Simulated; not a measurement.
# TiCo3: straining the crystal, biaxial strain in the a-b plane, part 3 of 4

A series on TiCo3: biaxial strain in the a-b plane, -2 to +2 %; the length and tilt of c and the atoms relax. Wanted: energy, stress and any gap along the series.

DFT r2SCAN, scalar-relativistic, plane waves, PAW. Earlier steps stand in the parts before.

## Step 5: Strain -2.0 %

input.yaml

```yaml
crystal:
  lattice:
    - [3.5154569882, 0.0, 0.0]
    - [0.0, 3.5154569882, 0.0]
    - [0.0, 0.0, 3.6302474205]
  atoms:
    - { symbol: Ti, position: [0.0, 0.0, 0.0], spin: -0.7 }
    - { symbol: Co, position: [0.0, 0.5, 0.5], spin: 1.46 }
    - { symbol: Co, position: [0.5, 0.0, 0.5], spin: 1.46 }
    - { symbol: Co, position: [0.5, 0.5, 0.0], spin: 1.46 }
basis:
  ecutwfc: 500
kpoints:
  mp_grid: { grid: [14, 14, 14] }
hamiltonian:
  xc: r2scan
scf:
  occupations: { method: gaussian, width: 0.1 }
output:
  forces: true
  stress: true
  eigenvalues: true
  populations: true
magnetization:
  spin_polarized: true
relax:
  adjacent_minimum: "off"
  f_tol: 0.008
  max_steps: 40
  cell: { stress_tol: 0.015, fix: [a, b, gamma] }
```

Started as:

```
> dft run input.yaml --threads 1 --pin off --max-ram 2560MiB --backend cpu --events-out ev --progress --plain --runs-dir out
```

The log of the run:

```text
Warning: RAYON_NUM_THREADS=1 ignored (pool sized by the plan → 1); use --threads N
Engine: dft, x86_64-unknown-linux-gnu
Pseudopotentials: kind: paw
Pseudopotential: Ti, paw, valence charge 12, recommended cutoff 500 eV (meta_gga), Ti.paw
Pseudopotential: Co, paw, valence charge 17, recommended cutoff 500 eV (meta_gga), Co.paw
Functional definition: r2SCAN
  parameter k0 = 0.174
  parameter k1 = 0.065
  parameter a1 = 4.9479
  exchange = r2scan_x(k0 = k0, k1 = k1, a1 = a1)
  correlation = r2scan_c
Crystal: 4 atoms, lattice volume = 44.864 Å³
Basis set: ecut = 500 eV, 1173 PW (Γ), exchange–correlation on 108×108×108 points (64 copies of the dense FFT grid, shifted against one another)
Bands: 41, of which v1, the nominal top of the filled ones, is band 32 counted from 1 (31 counted from 0)
Symmetry: 16 space group operations
Space group: P4/mmm (ITA 123), of the structure as read, at distance tolerance 3.6e-5 Å
Magnetic group: BNS 123.339 (UNI 999), of the structure as read, at distance tolerance 3.6e-5 Å
k-points: 288 of 2744
Non-local potential: Ti, projectors of the file, l = 0: 3, l = 1: 2, l = 2: 3, l = 3: 1
Non-local potential: Co, projectors of the file, l = 0: 3, l = 1: 2, l = 2: 3, l = 3: 1
PAW form: soft (Blöchl's): semilocal exchange-correlation on the pseudo side does not see the compensation charge
PAW frozen core: Ti, regenerated for the run's functional (the file was generated under x = pbe(κ = 0.804, μ = 0.2195149727645171), c = pbe(β = 0.06672455060314922))
PAW frozen core: Co, regenerated for the run's functional (the file was generated under x = pbe(κ = 0.804, μ = 0.2195149727645171), c = pbe(β = 0.06672455060314922))
PAW one-centre angular grid: Ti, 590 points (default); XC on 160 Gauss nodes
PAW one-centre angular grid: Co, 590 points (default); XC on 160 Gauss nodes
Initial density: superposition of atomic densities (chi_scale 0.1, normalization cell)
Starting moments: Σ|m| = 5.08 μB on 4 of 4 sites
Initial wavefunctions: pseudopotential atomic-orbital guess
Functional: x = r2scan, c = r2scan; τ floored in thin density (d = 2e-4 eV/Å³)
SCF iter   1: F=—  HF=-17897.869239 eV  |F-HF|=—  |Δ(HF+E_count)|=         —  Δρ=6.71e-2 (↑4.72e-2 ↓6.71e-2)  dr2=3.53e0  dr2_τ=2.98e-2  dr2_m=8.98e-2  M=3.079 μB ∫|m|=4.668 μB  β_m=1.00  ethr=3.10e-3  ⟨swp⟩=5.5  Hψ=72824  notcnv=0
Mixer restart at iter 1: flushing history
preconditioner: auto → Kerker (q_TF=auto, 2.887 Å⁻¹)  [metal: Δε(μ)=0.002 eV  Ē_g=6.462 eV  σ=0.100 eV  W_gap=0.01  n_scr=18 (ndim 8)  ℏωp=30.9 eV  f_vac=0.000  D(μ)=3.80/eV (n_scr^D=40)]
spin=Collinear: Kerker preconditioning applied to the charge; magnetization (m = ρ↑ − ρ↓) channel mixes plain (no charge-response kernel on spin).
SCF iter   2: F=—  HF=-17897.041579 eV  |F-HF|=—  |Δ(HF+E_count)|=   8.28e-1  Δρ=2.58e-2 (↑2.05e-2 ↓2.58e-2)  dr2=8.59e-1  dr2_τ=2.27e-2  dr2_m=2.44e-2  M=2.947 μB ∫|m|=4.892 μB  β_m=1.00  ethr=3.10e-3  ⟨swp⟩=2.5  Hψ=41344  notcnv=0  defer=971  κ⁻¹=1.0e0(r=1)
SCF iter   3: F=—  HF=-17898.037676 eV  |F-HF|=—  |Δ(HF+E_count)|=   9.96e-1  Δρ=1.77e-2 (↑1.70e-2 ↓1.77e-2)  dr2=5.55e-1  dr2_τ=1.67e-3  dr2_m=2.30e-3  M=2.906 μB ∫|m|=4.974 μB  β_m=1.00  ethr=1.36e-3  ⟨swp⟩=2.2  Hψ=29257  notcnv=0  defer=975  κ⁻¹=3.5e-2(r=2)
SCF iter   4: F=—  HF=-17899.282227 eV  |F-HF|=—  |Δ(HF+E_count)|=    1.24e0  Δρ=1.11e-2 (↑9.75e-3 ↓1.11e-2)  dr2=2.22e-1  dr2_τ=3.78e-4  dr2_m=1.58e-3  M=2.834 μB ∫|m|=4.978 μB  β_m=1.00  ethr=8.80e-4  ⟨swp⟩=3.0  Hψ=41104  notcnv=0  defer=975  κ⁻¹=1.3e-2(r=3)
SCF iter   5: F=—  HF=-17899.657569 eV  |F-HF|=—  |Δ(HF+E_count)|=         —  Δρ=6.17e-3 (↑6.17e-3 ↓5.96e-3)  dr2=5.32e-2  dr2_τ=7.01e-4  dr2_m=2.73e-3  M=2.785 μB ∫|m|=4.948 μB  β_m=1.00  ethr=3.52e-4  ⟨swp⟩=2.2  Hψ=40360  notcnv=0  defer=986
Mixer restart at iter 5: flushing history
SCF iter   6: F=—  HF=-17899.659362 eV  |F-HF|=—  |Δ(HF+E_count)|=   1.79e-3  Δρ=4.67e-3 (↑4.66e-3 ↓4.67e-3)  dr2=3.46e-2  dr2_τ=3.11e-4  dr2_m=5.02e-4  M=2.782 μB ∫|m|=4.969 μB  β_m=1.00  ethr=8.44e-5  ⟨swp⟩=2.0  Hψ=28237  notcnv=0  defer=986  κ⁻¹=1.0e0(r=1)
SCF iter   7: F=—  HF=-17899.667784 eV  |F-HF|=—  |Δ(HF+E_count)|=   8.42e-3  Δρ=2.25e-3 (↑2.09e-3 ↓2.25e-3)  dr2=4.19e-3  dr2_τ=6.77e-5  dr2_m=2.79e-5  M=2.780 μB ∫|m|=5.018 μB  β_m=1.00  ethr=5.49e-5  ⟨swp⟩=2.0  Hψ=38758  notcnv=0  defer=986  κ⁻¹=2.8e-2(r=2)
SCF iter   8: F=—  HF=-17899.670604 eV  |F-HF|=—  |Δ(HF+E_count)|=   2.82e-3  Δρ=2.23e-3 (↑1.95e-3 ↓2.23e-3)  dr2=3.98e-3  dr2_τ=7.46e-5  dr2_m=3.97e-5  M=2.782 μB ∫|m|=5.020 μB  β_m=1.00  ethr=6.65e-6  ⟨swp⟩=1.0  Hψ=23680  notcnv=0  defer=986  κ⁻¹=1.5e-3(r=3)
SCF iter   9: F=—  HF=-17899.674532 eV  |F-HF|=—  |Δ(HF+E_count)|=   3.93e-3  Δρ=9.65e-4 (↑9.65e-4 ↓8.47e-4)  dr2=7.37e-4  dr2_τ=1.75e-5  dr2_m=3.08e-5  M=2.789 μB ∫|m|=5.026 μB  β_m=1.00  ethr=6.32e-6  ⟨swp⟩=2.0  Hψ=46245  notcnv=0  defer=986  κ⁻¹=5.9e-4(r=4)
SCF iter  10: F=—  HF=-17899.674902 eV  |F-HF|=—  |Δ(HF+E_count)|=   3.70e-4  Δρ=7.76e-4 (↑7.33e-4 ↓7.76e-4)  dr2=4.02e-4  dr2_τ=8.67e-6  dr2_m=1.41e-5  M=2.789 μB ∫|m|=5.031 μB  β_m=1.00  ethr=1.17e-6  ⟨swp⟩=2.1  Hψ=33932  notcnv=0  defer=986  κ⁻¹=4.5e-4(r=5)
SCF iter  11: F=—  HF=-17899.675674 eV  |F-HF|=—  |Δ(HF+E_count)|=   7.72e-4  Δρ=4.71e-4 (↑3.45e-4 ↓4.71e-4)  dr2=1.28e-4  dr2_τ=2.60e-6  dr2_m=3.18e-6  M=2.788 μB ∫|m|=5.029 μB  β_m=1.00  ethr=6.38e-7  ⟨swp⟩=2.0  Hψ=41693  notcnv=0  defer=986  κ⁻¹=2.4e-4(r=6)
SCF iter  12: F=—  HF=-17899.675863 eV  |F-HF|=—  |Δ(HF+E_count)|=   1.89e-4  Δρ=2.26e-4 (↑1.80e-4 ↓2.26e-4)  dr2=3.30e-5  dr2_τ=5.23e-7  dr2_m=1.94e-6  M=2.787 μB ∫|m|=5.025 μB  β_m=1.00  ethr=2.03e-7  ⟨swp⟩=2.0  Hψ=41909  notcnv=0  defer=986  κ⁻¹=1.3e-4(r=7)
SCF iter  13: F=—  HF=-17899.675905 eV  |F-HF|=—  |Δ(HF+E_count)|=   4.17e-5  Δρ=1.65e-4 (↑1.19e-4 ↓1.65e-4)  dr2=1.45e-5  dr2_τ=1.56e-7  dr2_m=1.05e-6  M=2.787 μB ∫|m|=5.023 μB  β_m=1.00  ethr=5.23e-8  ⟨swp⟩=2.3  Hψ=35974  notcnv=0  defer=986  κ⁻¹=2.9e-5(r=8)
SCF iter  14: F=—  HF=-17899.675943 eV  |F-HF|=—  |Δ(HF+E_count)|=   3.81e-5  Δρ=1.07e-4 (↑7.78e-5 ↓1.07e-4)  dr2=6.39e-6  dr2_τ=7.09e-8  dr2_m=1.69e-7  M=2.788 μB ∫|m|=5.023 μB  β_m=1.00  ethr=2.31e-8  ⟨swp⟩=2.0  Hψ=41241  notcnv=0  defer=986  κ⁻¹=5.6e-6(r=8)
SCF iter  15: F=—  HF=-17899.675947 eV  |F-HF|=—  |Δ(HF+E_count)|=   4.02e-6  Δρ=7.19e-5 (↑5.16e-5 ↓7.19e-5)  dr2=2.02e-6  dr2_τ=3.30e-8  dr2_m=7.89e-8  M=2.788 μB ∫|m|=5.023 μB  β_m=1.00  ethr=1.02e-8  ⟨swp⟩=2.2  Hψ=37895  notcnv=0  defer=986  κ⁻¹=4.2e-5(r=8)
SCF iter  16: F=—  HF=-17899.675954 eV  |F-HF|=—  |Δ(HF+E_count)|=   7.14e-6  Δρ=4.47e-5 (↑2.65e-5 ↓4.47e-5)  dr2=6.29e-7  dr2_τ=1.01e-8  dr2_m=9.03e-8  M=2.788 μB ∫|m|=5.023 μB  β_m=1.00  ethr=3.20e-9  ⟨swp⟩=2.0  Hψ=41993  notcnv=0  defer=986  κ⁻¹=8.8e-6(r=8)
SCF iter  17: F=—  HF=-17899.675956 eV  |F-HF|=—  |Δ(HF+E_count)|=   1.57e-6  Δρ=2.94e-5 (↑1.85e-5 ↓2.94e-5)  dr2=3.14e-7  dr2_τ=3.57e-9  dr2_m=1.88e-8  M=2.788 μB ∫|m|=5.023 μB  β_m=1.00  ethr=9.98e-10  ⟨swp⟩=2.0  Hψ=41872  notcnv=0  defer=986  κ⁻¹=1.7e-4(r=8)
SCF iter  18: F=—  HF=-17899.675957 eV  |F-HF|=—  |Δ(HF+E_count)|=   1.05e-6  Δρ=1.84e-5 (↑1.31e-5 ↓1.84e-5)  dr2=1.16e-7  dr2_τ=1.63e-9  dr2_m=6.65e-9  M=2.788 μB ∫|m|=5.023 μB  β_m=1.00  ethr=4.98e-10  ⟨swp⟩=2.0  Hψ=37408  notcnv=0  defer=986  κ⁻¹=3.9e-5(r=8)
SCF iter  19: F=—  HF=-17899.675957 eV  |F-HF|=—  |Δ(HF+E_count)|=   5.94e-7  Δρ=8.22e-6 (↑6.07e-6 ↓8.22e-6)  dr2=2.83e-8  dr2_τ=7.76e-10  dr2_m=9.32e-10  M=2.788 μB ∫|m|=5.023 μB  β_m=1.00  ethr=1.83e-10  ⟨swp⟩=2.2  Hψ=42109  notcnv=0  defer=986  κ⁻¹=1.4e-4(r=8)
SCF iter  20: F=—  HF=-17899.675957 eV  |F-HF|=—  |Δ(HF+E_count)|=   4.20e-8  Δρ=3.97e-6 (↑3.64e-6 ↓3.97e-6)  dr2=9.20e-9  dr2_τ=1.63e-10  dr2_m=1.30e-9  M=2.788 μB ∫|m|=5.023 μB  β_m=1.00  ethr=4.50e-11  ⟨swp⟩=2.0  Hψ=41909  notcnv=0  defer=986  κ⁻¹=1.6e-4(r=8)
SCF iter  21: F=—  HF=-17899.675957 eV  |F-HF|=—  |Δ(HF+E_count)|=   1.53e-8  Δρ=3.16e-6 (↑2.35e-6 ↓3.16e-6)  dr2=3.22e-9  dr2_τ=8.11e-11  dr2_m=8.88e-10  M=2.788 μB ∫|m|=5.023 μB  β_m=1.00  ethr=1.46e-11  ⟨swp⟩=2.0  Hψ=41231  notcnv=0  defer=986  κ⁻¹=5.7e-5(r=8)
SCF iter  22: F=-17899.675957 eV  HF=-17899.675957 eV  |F-HF|=2.84e-8  |Δ(HF+E_count)|=   2.69e-8  Δρ=7.20e-6 (↑3.28e-6 ↓7.20e-6)  dr2=3.83e-8  dr2_τ=1.44e-10  dr2_m=2.00e-9  M=2.788 μB ∫|m|=5.023 μB  ethr=5.12e-12  ⟨swp⟩=7.5  Hψ=82590  notcnv=0
SCF 1 converged in 22 iterations: F = -17899.675957 eV  dr2 = 3.83e-8
relax step   1: F+E_penalty+E_count = -17899.67595731 eV  Δ(F+E_penalty+E_count) = +0.000e0 eV  max|allowed force component| = 1.136e-28 eV/Å  Δτ_max = 0.0000 Å  P = +6.082 GPa  Ω = 44.864 Å³  fix = [a, b, gamma]  reactions: a +6.710, b +6.710 GPa  (22 SCF iters, dr2 threshold 1.00e-7 eV, accepted)
[... 25 lines left out ...]
relax step   2: F+E_penalty+E_count = -17899.68438024 eV  Δ(F+E_penalty+E_count) = -8.423e-3 eV  max|allowed force component| = 1.199e-28 eV/Å  Δτ_max = 0.0000 Å  P = +4.369 GPa  Ω = 45.226 Å³  energy of the carried Pulay correction = -2.710e-4 eV  fix = [a, b, gamma]  reactions: a +5.112, b +5.112 GPa  (16 SCF iters, dr2 threshold 4.00e-7 eV, accepted)
[... 21 lines left out ...]
relax step   3: F+E_penalty+E_count = -17899.68892232 eV  Δ(F+E_penalty+E_count) = -4.542e-3 eV  max|allowed force component| = 1.386e-28 eV/Å  Δτ_max = 0.0000 Å  P = +1.961 GPa  Ω = 45.763 Å³  energy of the carried Pulay correction = -6.692e-4 eV  fix = [a, b, gamma]  reactions: a +2.905, b +2.905 GPa  (15 SCF iters, dr2 threshold 4.00e-7 eV, accepted)
[... 15 lines left out ...]
relax step   4: F+E_penalty+E_count = -17899.68891535 eV  Δ(F+E_penalty+E_count) = +6.965e-6 eV  max|allowed force component| = 8.421e-29 eV/Å  Δτ_max = 0.0000 Å  P = +1.898 GPa  Ω = 45.777 Å³  energy of the carried Pulay correction = -6.795e-4 eV  fix = [a, b, gamma]  reactions: a +2.847, b +2.847 GPa  (11 SCF iters, dr2 threshold 1.34e-8 eV, accepted)
Basis set: ecut = 500 eV, 1189 PW (Γ), exchange–correlation on 108×108×120 points (64 copies of the dense FFT grid, shifted against one another)
Initial wavefunctions: pseudopotential atomic-orbital guess (no wavefunctions were taken with the density)
iter 1 solved again at ethr=1.54e-8 eV; its pass at ethr=3.10e-3 eV (dr2=9.68e-6 eV) is discarded
SCF iter   1: F=—  HF=-17899.689660 eV  |F-HF|=—  |Δ(HF+E_count)|=         —  Δρ=9.86e-5 (↑7.85e-5 ↓9.86e-5)  dr2=5.78e-6  dr2_τ=6.38e-7  dr2_m=3.15e-7  M=2.813 μB ∫|m|=5.108 μB  β_m=1.00  ethr=1.54e-8  ⟨swp⟩=4.0  Hψ=153752  notcnv=0
preconditioner: auto → none  [metal: Δε(μ)=0.002 eV  Ē_g=6.008 eV  σ=0.100 eV  W_gap=0.01  n_scr=6 (ndim 8)  ℏωp=30.6 eV  f_vac=0.000  D(μ)=3.19/eV (n_scr^D=28)]
SCF iter   2: F=—  HF=-17899.689675 eV  |F-HF|=—  |Δ(HF+E_count)|=   1.52e-5  Δρ=4.20e-5 (↑4.20e-5 ↓4.09e-5)  dr2=2.59e-7  dr2_τ=2.26e-7  dr2_m=3.92e-9  M=2.813 μB ∫|m|=5.108 μB  β_m=1.00  ethr=9.17e-9  ⟨swp⟩=2.0  Hψ=31999  notcnv=0  κ⁻¹=1.0e0(r=1)
SCF iter   3: F=—  HF=-17899.689677 eV  |F-HF|=—  |Δ(HF+E_count)|=   2.48e-6  Δρ=2.89e-5 (↑2.89e-5 ↓2.74e-5)  dr2=1.77e-7  dr2_τ=1.00e-7  dr2_m=3.81e-9  M=2.813 μB ∫|m|=5.108 μB  β_m=1.00  ethr=4.11e-10  ⟨swp⟩=2.0  Hψ=41394  notcnv=0  κ⁻¹=1.7e-2(r=2)
SCF iter   4: F=—  HF=-17899.689679 eV  |F-HF|=—  |Δ(HF+E_count)|=   2.00e-6  Δρ=1.45e-5 (↑1.45e-5 ↓1.34e-5)  dr2=4.44e-8  dr2_τ=2.52e-8  dr2_m=2.61e-9  M=2.813 μB ∫|m|=5.108 μB  β_m=1.00  ethr=2.81e-10  ⟨swp⟩=2.5  Hψ=39720  notcnv=0  κ⁻¹=5.1e-3(r=3)
SCF iter   5: F=—  HF=-17899.689680 eV  |F-HF|=—  |Δ(HF+E_count)|=   8.10e-7  Δρ=5.87e-6 (↑4.37e-6 ↓5.87e-6)  dr2=1.97e-8  dr2_τ=2.16e-9  dr2_m=6.75e-10  M=2.813 μB ∫|m|=5.108 μB  β_m=1.00  ethr=7.04e-11  ⟨swp⟩=2.1  Hψ=39386  notcnv=0  κ⁻¹=4.3e-4(r=4)
SCF iter   6: F=—  HF=-17899.689680 eV  |F-HF|=—  |Δ(HF+E_count)|=   1.46e-7  Δρ=4.47e-6 (↑3.33e-6 ↓4.47e-6)  dr2=1.27e-8  dr2_τ=9.58e-10  dr2_m=2.87e-10  M=2.813 μB ∫|m|=5.108 μB  β_m=1.00  ethr=3.13e-11  ⟨swp⟩=2.0  Hψ=32038  notcnv=0  κ⁻¹=1.4e-4(r=5)
SCF iter   7: F=—  HF=-17899.689680 eV  |F-HF|=—  |Δ(HF+E_count)|=   1.61e-7  Δρ=2.04e-6 (↑1.11e-6 ↓2.04e-6)  dr2=2.97e-9  dr2_τ=6.43e-11  dr2_m=1.67e-10  M=2.813 μB ∫|m|=5.108 μB  β_m=1.00  ethr=2.01e-11  ⟨swp⟩=2.0  Hψ=41793  notcnv=0  κ⁻¹=3.5e-5(r=6)
SCF iter   8: F=—  HF=-17899.689680 eV  |F-HF|=—  |Δ(HF+E_count)|=   4.77e-8  Δρ=8.23e-7 (↑5.27e-7 ↓8.23e-7)  dr2=3.89e-10  dr2_τ=5.43e-12  dr2_m=5.53e-11  M=2.813 μB ∫|m|=5.108 μB  β_m=1.00  ethr=4.72e-12  ⟨swp⟩=2.0  Hψ=41906  notcnv=0  κ⁻¹=1.0e-5(r=7)
SCF iter   9: F=—  HF=-17899.689681 eV  |F-HF|=—  |Δ(HF+E_count)|=   8.72e-9  Δρ=6.68e-7 (↑3.94e-7 ↓6.68e-7)  dr2=2.74e-10  dr2_τ=3.16e-12  dr2_m=3.37e-11  M=2.813 μB ∫|m|=5.108 μB  β_m=1.00  ethr=1.00e-12  ⟨swp⟩=2.2  Hψ=41200  notcnv=0  κ⁻¹=6.5e-6(r=8)
SCF iter  10: F=—  HF=-17899.689681 eV  |F-HF|=—  |Δ(HF+E_count)|=   5.64e-9  Δρ=4.88e-7 (↑2.61e-7 ↓4.88e-7)  dr2=1.47e-10  dr2_τ=1.62e-12  dr2_m=1.51e-11  M=2.813 μB ∫|m|=5.108 μB  β_m=1.00  ethr=1.00e-12  ⟨swp⟩=2.1  Hψ=41133  notcnv=0  κ⁻¹=3.2e-5(r=8)
SCF iter  11: F=—  HF=-17899.689681 eV  |F-HF|=—  |Δ(HF+E_count)|=   2.36e-9  Δρ=2.63e-7 (↑1.54e-7 ↓2.63e-7)  dr2=3.20e-11  dr2_τ=3.36e-13  dr2_m=2.74e-12  M=2.813 μB ∫|m|=5.108 μB  β_m=1.00  ethr=1.00e-12  ⟨swp⟩=2.3  Hψ=42113  notcnv=0  κ⁻¹=6.1e-6(r=8)
SCF iter  12: F=—  HF=-17899.689681 eV  |F-HF|=—  |Δ(HF+E_count)|=  2.47e-10  Δρ=1.36e-7 (↑9.43e-8 ↓1.36e-7)  dr2=4.43e-12  dr2_τ=1.26e-13  dr2_m=5.70e-13  M=2.813 μB ∫|m|=5.108 μB  β_m=1.00  ethr=1.00e-12  ⟨swp⟩=2.0  Hψ=31444  notcnv=0  κ⁻¹=8.3e-6(r=8)
SCF iter  13: F=—  HF=-17899.689681 eV  |F-HF|=—  |Δ(HF+E_count)|=  8.00e-11  Δρ=7.24e-8 (↑4.38e-8 ↓7.24e-8)  dr2=1.18e-12  dr2_τ=4.01e-14  dr2_m=1.91e-13  M=2.813 μB ∫|m|=5.108 μB  β_m=1.00  ethr=1.00e-12  ⟨swp⟩=1.0  Hψ=23616  notcnv=0  κ⁻¹=2.5e-5(r=8)
SCF iter  14: F=—  HF=-17899.689681 eV  |F-HF|=—  |Δ(HF+E_count)|=  1.09e-11  Δρ=4.15e-8 (↑2.78e-8 ↓4.15e-8)  dr2=3.08e-13  dr2_τ=2.12e-14  dr2_m=2.50e-13  M=2.813 μB ∫|m|=5.108 μB  β_m=1.00  ethr=1.00e-12  ⟨swp⟩=1.0  Hψ=23616  notcnv=0  κ⁻¹=5.1e-6(r=8)
SCF iter  15: F=—  HF=-17899.689681 eV  |F-HF|=—  |Δ(HF+E_count)|=  3.64e-12  Δρ=3.60e-8 (↑2.32e-8 ↓3.60e-8)  dr2=2.33e-13  dr2_τ=2.03e-14  dr2_m=1.47e-13  M=2.813 μB ∫|m|=5.108 μB  β_m=1.00  ethr=1.00e-12  ⟨swp⟩=1.0  Hψ=23616  notcnv=0  κ⁻¹=1.0e-5(r=8)
SCF iter  16: F=—  HF=-17899.689681 eV  |F-HF|=—  |Δ(HF+E_count)|=  1.09e-11  Δρ=2.13e-8 (↑1.41e-8 ↓2.13e-8)  dr2=1.29e-13  dr2_τ=1.58e-14  dr2_m=2.69e-14  M=2.813 μB ∫|m|=5.108 μB  β_m=1.00  ethr=1.00e-12  ⟨swp⟩=1.0  Hψ=23616  notcnv=0  κ⁻¹=5.9e-5(r=8)
SCF iter  17: F=—  HF=-17899.689681 eV  |F-HF|=—  |Δ(HF+E_count)|=  3.64e-12  Δρ=1.93e-8 (↑1.28e-8 ↓1.93e-8)  dr2=3.53e-14  dr2_τ=4.09e-15  dr2_m=8.57e-14  M=2.813 μB ∫|m|=5.108 μB  β_m=1.00  ethr=1.00e-12  ⟨swp⟩=1.0  Hψ=23616  notcnv=0  κ⁻¹=6.2e-5(r=8)
SCF iter  18: F=—  HF=-17899.689681 eV  |F-HF|=—  |Δ(HF+E_count)|=  3.64e-12  Δρ=1.10e-8 (↑7.49e-9 ↓1.10e-8)  dr2=1.52e-14  dr2_τ=1.67e-15  dr2_m=2.67e-14  M=2.813 μB ∫|m|=5.108 μB  β_m=1.00  ethr=1.00e-12  ⟨swp⟩=1.0  Hψ=23616  notcnv=0  κ⁻¹=2.6e-5(r=8)
SCF iter  19: F=—  HF=-17899.689681 eV  |F-HF|=—  |Δ(HF+E_count)|=  3.64e-12  Δρ=7.66e-8 (↑2.04e-8 ↓7.66e-8)  dr2=3.96e-12  dr2_τ=1.30e-14  dr2_m=3.36e-13  M=2.813 μB ∫|m|=5.108 μB  β_m=1.00  ethr=1.00e-12  ⟨swp⟩=1.0  Hψ=23616  notcnv=0  κ⁻¹=2.5e-5(r=8)
```

Run time: 6.3 min. Hardware: 1 thread of AMD EPYC 9R45 (Zen 5), shared host.

It was stopped at the time limit.

(Continued in part 4 of 4.)
